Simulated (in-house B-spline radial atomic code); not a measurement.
# Sm¹⁰⁺: ionisation energy by several methods

Wanted: one ionisation energy, Sm¹⁰⁺ to configuration [Kr] 4d10 4f3 5s2, up the ladder of functionals.

Program: in-house B-spline radial atomic code version 1. Level of theory: scalar-relativistic (X2C), several functionals, spin-polarised, exact exchange averaged over the configuration; spherical all-electron atom at the radial basis limit. These are calculated values, not measurements, unless marked.

## Step 1: Starting point

| Item | Value |
| --- | --- |
| element | samarium (Z = 62) |
| charge | +10 |
| electrons | 52 |
| configuration | [Kr] 4d10 4f4 5s2 |
| nucleus | Fermi, rms radius 5.082 fm |

Outer shells as boxes (Hund's rule):

[Kr] 4d10 4f4 5s2
```
[Kr] core
4d [↑↓][↑↓][↑↓][↑↓][↑↓]
4f [↑ ][↑ ][↑ ][↑ ][  ][  ][  ]
5s [↑↓]
```

Where spins are not typed, each open shell is filled with up spins first.

## Step 2: HSE06

Settings, as recorded:

```ini
Z = 62
electrons = 52.0
configuration = [Kr] 4d10 4f4 5s2
hamiltonian = x2c
method = hse06
spin_polarised = True
nucleus = fermi
rms_radius = 5.0819
mass_number = 152
atomic_mass = 151.919738646
speed_of_light = 137.035999084
exact_exchange = averaged over the configuration
```

The run is started by

```bash
> python run_scf.py task.json out
```

The settings of every run stand in task.json; they run in order.

Main fields of the result record, rounded:

```text
{
  "status": "converged",
  "scf [iteration, energy, orbital gradient]": [
    [1, -10346.0341313, 1.9],
    [2, -10380.3179243, 1.17],
    [3, -10397.8015397, 0.266],
    [4, -10398.9934063, 0.073],
    [5, -10399.0314499, 0.038],
    [6, -10399.0520402, 0.00484],
    [7, -10399.0522119, 0.000203],
    [8, -10399.0522121, 1.57e-05],
    [9, -10399.0522121, 2.05e-06],
    [10, -10399.0522121, 6.85e-08]
  ],
  "energy [hartree]": {"total": -10399.0522121, "kinetic": 11281.7526547, "nuclear": -25174.2870829, "coulomb": 3725.99943991, "exact_exchange": -56.3874086173, "xc": -176.129815147},
  "orbitals [hartree, bohr; first row names the columns]": [
    ["name", "occ", "eps", "<r>", "<r^2>", "<1/r>", "r_max"],
    ["1s up", 1.0, -1721.8279, 0.022043, 0.00067128, 73.529, 0.01366],
    ["1s down", 1.0, -1721.8285, 0.022043, 0.00067128, 73.529, 0.01366],
    ["2s up", 1.0, -287.52575, 0.096327, 0.011017, 16.935, 0.081993],
    ["2s down", 1.0, -287.52489, 0.096326, 0.011017, 16.935, 0.081992],
    ["2p up", 3.0, -257.45833, 0.08507, 0.0088505, 15.074, 0.065925],
    ["2p down", 3.0, -257.45807, 0.085069, 0.0088501, 15.074, 0.065925],
    ["3s up", 1.0, -68.235593, 0.25431, 0.074035, 6.0719, 0.23366],
    ["3s down", 1.0, -68.163444, 0.25411, 0.073916, 6.0775, 0.23357],
    ["3p up", 3.0, -58.743615, 0.25263, 0.074073, 5.5487, 0.22887],
    ["3p down", 3.0, -58.668614, 0.25238, 0.073919, 5.5544, 0.22876],
    ["3d up", 5.0, -45.704376, 0.23091, 0.062721, 5.2172, 0.18775],
    ["3d down", 5.0, -45.637345, 0.23056, 0.062507, 5.2232, 0.18762],
    ["4s up", 1.0, -18.578715, 0.57604, 0.37414, 2.5151, 0.53881],
    ["4s down", 1.0, -18.399937, 0.576, 0.37408, 2.5142, 0.5386],
    ["4p up", 3.0, -15.40296, 0.60754, 0.41905, 2.2818, 0.56137],
    ["4p down", 3.0, -15.218436, 0.60766, 0.41924, 2.2802, 0.56108],
    ["4d up", 5.0, -10.874864, 0.65602, 0.4964, 2.013, 0.58417],
    ["4d down", 5.0, -10.670312, 0.65701, 0.49803, 2.0089, 0.58388],
    ["4f up", 4.0, -5.9572217, 0.76214, 0.69553, 1.6064, 0.58364],
    ["5s up", 1.0, -6.7762751, 1.2375, 1.7031, 1.099, 1.1758],
    ["5s down", 1.0, -6.6907655, 1.2453, 1.7242, 1.0892, 1.1805]
  ],
  "sum_r [bohr^k]": {"-1": 416.4696, "1": 21.97203, "2": 15.7392},
  "radius_at_0.001 [bohr]": 2.382,
  "radius_enclosing_fraction [bohr]": {"0.5": 0.3134, "0.9": 0.8912, "0.99": 1.564},
  "slater [hartree]": {
    "F0(4f up,4f up)": 1.1948,
    "F2(4f up,4f up)": 0.59183,
    "F4(4f up,4f up)": 0.37643,
    "F6(4f up,4f up)": 0.27231,
    "F0(4f up,5s up)": 0.84653,
    "G3(4f up,5s up)": 0.14517,
    "F0(4f up,5s down)": 0.84225,
    "F0(5s up,5s up)": 0.72486,
    "F0(5s up,5s down)": 0.72262,
    "F0(5s down,5s down)": 0.7204
  },
  "ionisation_energy [hartree]": 6.32068867
}
```

Wall time 1.6 s (1 thread, shared host).

The run also solves the next ion with the same method; the record keeps the difference, ionisation_energy. radius_at_0.001 is where the density falls to 0.001 electrons per bohr³.

Radial density 4πr²n(r) and radial functions P(r) = rR(r):

```csv
r (bohr),4πr²n,4f up,5s down
0.00199,14.81,0.0000,0.0963
0.00299,25.20,0.0000,0.1247
0.00448,40.36,0.0000,0.1556
0.00671,59.32,0.0000,0.1830
0.0101,77.06,0.0000,0.1941
0.0151,83.78,0.0001,0.1670
0.0226,76.42,0.0006,0.0761
0.0339,73.05,0.0024,-0.0859
0.0508,95.06,0.0093,-0.2544
0.0761,107.8,0.0330,-0.2612
0.114,83.65,0.1034,0.0367
0.171,91.42,0.2746,0.3989
0.256,76.55,0.5858,0.1920
0.384,37.42,0.9642,-0.5003
0.576,44.04,1.1607,-0.3896
0.863,19.81,0.9758,0.6803
1.29,4.667,0.5366,1.0626
1.94,0.4889,0.1519,0.4417
2.91,0.005209,0.0152,0.0474
4.36,1.484e-06,0.0003,0.0008
```

Clear maxima of the radial density (full grid of the record): 0.015, 0.076, 0.21, 0.58 bohr.

X-ray form factor of the spherical density:

```csv
sinθ/λ (1/Å),f (electrons)
0,52.000
0.1,50.868
0.2,47.784
0.3,43.499
0.4,38.824
0.6,30.373
0.8,24.225
1,20.175
1.4,15.632
1.8,12.504
2.5,8.101
4,4.683
6,2.884
```

## Step 3: B97-1

Changes to the settings of step 2:

```diff
@@ -4,3 +4,3 @@
 hamiltonian = x2c
-method = hse06
+method = b97_1
 spin_polarised = True
```

Result record:

```text
{
  "status": "converged",
  "scf [iteration, energy, orbital gradient]": [
    [1, -10346.2407399, 1.91],
    [2, -10380.1330504, 1.19],
    [3, -10398.0626478, 0.293],
    [4, -10399.2599651, 0.0743],
    [5, -10399.2976899, 0.0385],
    [6, -10399.3176588, 0.00529],
    [7, -10399.3179196, 0.000234],
    [8, -10399.3179199, 1.55e-05],
    [9, -10399.31792, 1.98e-06],
    [10, -10399.31792, 7.25e-08]
  ],
  "energy [hartree]": {"total": -10399.31792, "kinetic": 11281.5367178, "nuclear": -25174.4674851, "coulomb": 3726.40947651, "exact_exchange": -48.013655923, "xc": -184.78297323},
  "orbitals [hartree, bohr; first row names the columns]": [
    ["name", "occ", "eps", "<r>"],
    ["1s up", 1.0, -1720.9624, 0.022045],
    ["1s down", 1.0, -1720.9629, 0.022045],
    ["2s up", 1.0, -287.26245, 0.096343],
    ["2s down", 1.0, -287.26078, 0.096341],
    ["2p up", 3.0, -257.25036, 0.085075],
    ["2p down", 3.0, -257.24953, 0.085073],
    ["3s up", 1.0, -68.104336, 0.25448],
    ["3s down", 1.0, -68.031252, 0.25427],
    ["3p up", 3.0, -58.643381, 0.25277],
    ["3p down", 3.0, -58.567796, 0.25251],
    ["3d up", 5.0, -45.646877, 0.23096],
    ["3d down", 5.0, -45.580765, 0.23061],
    ["4s up", 1.0, -18.506541, 0.57603],
    ["4s down", 1.0, -18.340355, 0.57603],
    ["4p up", 3.0, -15.34475, 0.60763],
    ["4p down", 3.0, -15.173968, 0.60771],
    ["4d up", 5.0, -10.844463, 0.65605],
    ["4d down", 5.0, -10.655286, 0.65686],
    ["4f up", 4.0, -5.9495806, 0.76153],
    ["5s up", 1.0, -6.7776513, 1.235],
    ["5s down", 1.0, -6.6964099, 1.2456]
  ],
  "sum_r [bohr^k]": {"-1": 416.4712, "1": 21.96901, "2": 15.73448},
  "ionisation_energy [hartree]": 6.32081311
}
```

Run time: 0.62 s. Hardware: 1 thread, shared host.

## Step 4: CAM-B3LYP

Changes to the settings of step 3:

```diff
@@ -4,3 +4,3 @@
 hamiltonian = x2c
-method = b97_1
+method = camb3lyp
 spin_polarised = True
```

Result record:

```text
{
  "status": "converged",
  "scf [iteration, energy, orbital gradient]": [
    [1, -10347.0027738, 1.91],
    [2, -10381.3383846, 1.18],
    [3, -10398.8215897, 0.267],
    [4, -10400.0044367, 0.074],
    [5, -10400.0439946, 0.0383],
    [6, -10400.0640557, 0.00493],
    [7, -10400.0642203, 0.000226],
    [8, -10400.0642206, 1.92e-05],
    [9, -10400.0642206, 1.52e-06],
    [10, -10400.0642206, 1.11e-07]
  ],
  "energy [hartree]": {"total": -10400.0642206, "kinetic": 11282.9921878, "nuclear": -25175.6458937, "coulomb": 3725.99357272, "exact_exchange": -47.6825387936, "xc": -185.721548653},
  "orbitals [hartree, bohr; first row names the columns]": [
    ["name", "occ", "eps", "<r>"],
    ["1s up", 1.0, -1720.9946, 0.022044],
    ["1s down", 1.0, -1720.9951, 0.022044],
    ["2s up", 1.0, -287.2223, 0.096337],
    ["2s down", 1.0, -287.22118, 0.096335],
    ["2p up", 3.0, -257.25231, 0.08506],
    ["2p down", 3.0, -257.25181, 0.085058],
    ["3s up", 1.0, -68.120711, 0.25445],
    ["3s down", 1.0, -68.050761, 0.25427],
    ["3p up", 3.0, -58.673135, 0.25272],
    ["3p down", 3.0, -58.601228, 0.25249],
    ["3d up", 5.0, -45.680533, 0.23093],
    ["3d down", 5.0, -45.617713, 0.23062],
    ["4s up", 1.0, -18.568799, 0.57596],
    ["4s down", 1.0, -18.397797, 0.57598],
    ["4p up", 3.0, -15.412454, 0.6075],
    ["4p down", 3.0, -15.237749, 0.6077],
    ["4d up", 5.0, -10.914121, 0.65607],
    ["4d down", 5.0, -10.723732, 0.65699],
    ["4f up", 4.0, -6.0213804, 0.76307],
    ["5s up", 1.0, -6.8615218, 1.2378],
    ["5s down", 1.0, -6.7774528, 1.2461]
  ],
  "sum_r [bohr^k]": {"-1": 416.4911, "1": 21.97824, "2": 15.75807},
  "ionisation_energy [hartree]": 6.3223731
}
```

Run time: 2 s. Hardware: 1 thread, shared host.

## Step 5: B3LYP

Changes to the settings of step 4:

```diff
@@ -4,3 +4,3 @@
 hamiltonian = x2c
-method = camb3lyp
+method = b3lyp
 spin_polarised = True
```

Result record:

```text
{
  "status": "converged",
  "scf [iteration, energy, orbital gradient]": [
    [1, -10346.574156, 1.91],
    [2, -10380.2891534, 1.2],
    [3, -10398.3739752, 0.27],
    [4, -10399.5712665, 0.0714],
    [5, -10399.6075572, 0.0376],
    [6, -10399.6274795, 0.00518],
    [7, -10399.6277056, 0.000245],
    [8, -10399.6277061, 1.12e-05],
    [9, -10399.6277061, 1.64e-06],
    [10, -10399.6277061, 4.72e-08]
  ],
  "energy [hartree]": {"total": -10399.6277061, "kinetic": 11281.9102842, "nuclear": -25174.5371374, "coulomb": 3726.11213653, "exact_exchange": -45.7267426762, "xc": -187.386246811},
  "orbitals [hartree, bohr; first row names the columns]": [
    ["name", "occ", "eps", "<r>"],
    ["1s up", 1.0, -1720.9371, 0.022045],
    ["1s down", 1.0, -1720.9377, 0.022045],
    ["2s up", 1.0, -287.18978, 0.096342],
    ["2s down", 1.0, -287.18857, 0.09634],
    ["2p up", 3.0, -257.22172, 0.085063],
    ["2p down", 3.0, -257.22116, 0.085061],
    ["3s up", 1.0, -68.066852, 0.25445],
    ["3s down", 1.0, -67.996634, 0.25427],
    ["3p up", 3.0, -58.617299, 0.25272],
    ["3p down", 3.0, -58.544987, 0.25249],
    ["3d up", 5.0, -45.619698, 0.23093],
    ["3d down", 5.0, -45.55623, 0.23061],
    ["4s up", 1.0, -18.50038, 0.57599],
    ["4s down", 1.0, -18.329129, 0.57601],
    ["4p up", 3.0, -15.342196, 0.60747],
    ["4p down", 3.0, -15.166957, 0.60765],
    ["4d up", 5.0, -10.841588, 0.65604],
    ["4d down", 5.0, -10.651335, 0.65701],
    ["4f up", 4.0, -5.9478557, 0.76302],
    ["5s up", 1.0, -6.7910462, 1.2376],
    ["5s down", 1.0, -6.7066018, 1.2458]
  ],
  "sum_r [bohr^k]": {"-1": 416.4708, "1": 21.97732, "2": 15.75507},
  "ionisation_energy [hartree]": 6.32473591
}
```

It took 0.62 s on 1 thread, shared host.

## Step 6: BHandHLYP

Changes to the settings of step 5:

```diff
@@ -4,3 +4,3 @@
 hamiltonian = x2c
-method = b3lyp
+method = bhandhlyp
 spin_polarised = True
```

Result record:

```text
{
  "status": "converged",
  "scf [iteration, energy, orbital gradient]": [
    [1, -10346.4251669, 1.91],
    [2, -10382.6269683, 1.12],
    [3, -10398.238753, 0.266],
    [4, -10399.4128824, 0.0773],
    [5, -10399.4598168, 0.0398],
    [6, -10399.481592, 0.0038],
    [7, -10399.4816468, 0.000199],
    [8, -10399.4816471, 2.4e-05],
    [9, -10399.4816471, 2.98e-06],
    [10, -10399.4816471, 1.6e-07]
  ],
  "energy [hartree]": {"total": -10399.4816471, "kinetic": 11281.8827572, "nuclear": -25174.6270257, "coulomb": 3725.89727524, "exact_exchange": -114.336980421, "xc": -118.297673457},
  "orbitals [hartree, bohr; first row names the columns]": [
    ["name", "occ", "eps", "<r>"],
    ["1s up", 1.0, -1726.5901, 0.022042],
    ["1s down", 1.0, -1726.5909, 0.022042],
    ["2s up", 1.0, -289.41272, 0.096303],
    ["2s down", 1.0, -289.41136, 0.096301],
    ["2p up", 3.0, -259.10384, 0.085073],
    ["2p down", 3.0, -259.1033, 0.085071],
    ["3s up", 1.0, -69.120506, 0.25414],
    ["3s down", 1.0, -69.038263, 0.25392],
    ["3p up", 3.0, -59.502838, 0.25251],
    ["3p down", 3.0, -59.41442, 0.25223],
    ["3d up", 5.0, -46.291553, 0.23084],
    ["3d down", 5.0, -46.204527, 0.2304],
    ["4s up", 1.0, -18.988824, 0.57599],
    ["4s down", 1.0, -18.781819, 0.57591],
    ["4p up", 3.0, -15.745497, 0.60765],
    ["4p down", 3.0, -15.525905, 0.6078],
    ["4d up", 5.0, -11.109209, 0.65591],
    ["4d down", 5.0, -10.848089, 0.65718],
    ["4f up", 4.0, -6.1018311, 0.76063],
    ["5s up", 1.0, -6.8428225, 1.2422],
    ["5s down", 1.0, -6.7635827, 1.2506]
  ],
  "sum_r [bohr^k]": {"-1": 416.4708, "1": 21.97469, "2": 15.75216},
  "ionisation_energy [hartree]": 6.30623522
}
```

Wall time 0.59 s (1 thread, shared host).

## Step 7: All methods side by side

| method | rung | total energy (hartree) | ΔSCF (eV) | −ε highest (eV) | ΔSCF less tabulated (eV) |
| --- | --- | --- | --- | --- | --- |
| B97-1 | global hybrid | -10399.3179 | 172.00 | 161.90 (4f up) | -7.00 |
| B3LYP | global hybrid | -10399.6277 | 172.10 | 161.85 (4f up) | -6.90 |
| BHandHLYP | global hybrid | -10399.4816 | 171.60 | 166.04 (4f up) | -7.40 |
| HSE06 | range-separated hybrid | -10399.0522 | 171.99 | 162.10 (4f up) | -7.01 |
| CAM-B3LYP | range-separated hybrid | -10400.0642 | 172.04 | 163.85 (4f up) | -6.96 |

**Reading.** Against the tabulated ionisation energy, 179 ± 9 eV (tabulated theoretical; NIST Atomic Spectra Database), the best here is B3LYP (-6.90 eV) and the worst BHandHLYP (-7.40 eV, or 4.1 %). The table's own uncertainty is as large as these misses, so the order means little. All methods miss on the same side by much the same amount, which points to something that they share. Relativistic terms that these runs lack can be as large as the gaps between close methods, so the nearest may be so by luck. Spin-orbit coupling is left out. Open shells are averaged (over orientations, and over spins where the run is restricted), while tables refer to the lowest levels.

Cost against accuracy (CPU time on one thread of a shared host; * marks runs that also wrote radial tables):

| method | CPU time | miss (eV) |
| --- | --- | --- |
| BHandHLYP | 0.59 s | -7.40 |
| B97-1* | 0.62 s | -7.00 |
| B3LYP* | 0.62 s | -6.90 |
| HSE06* | 1.6 s | -7.01 |
| CAM-B3LYP* | 2 s | -6.96 |
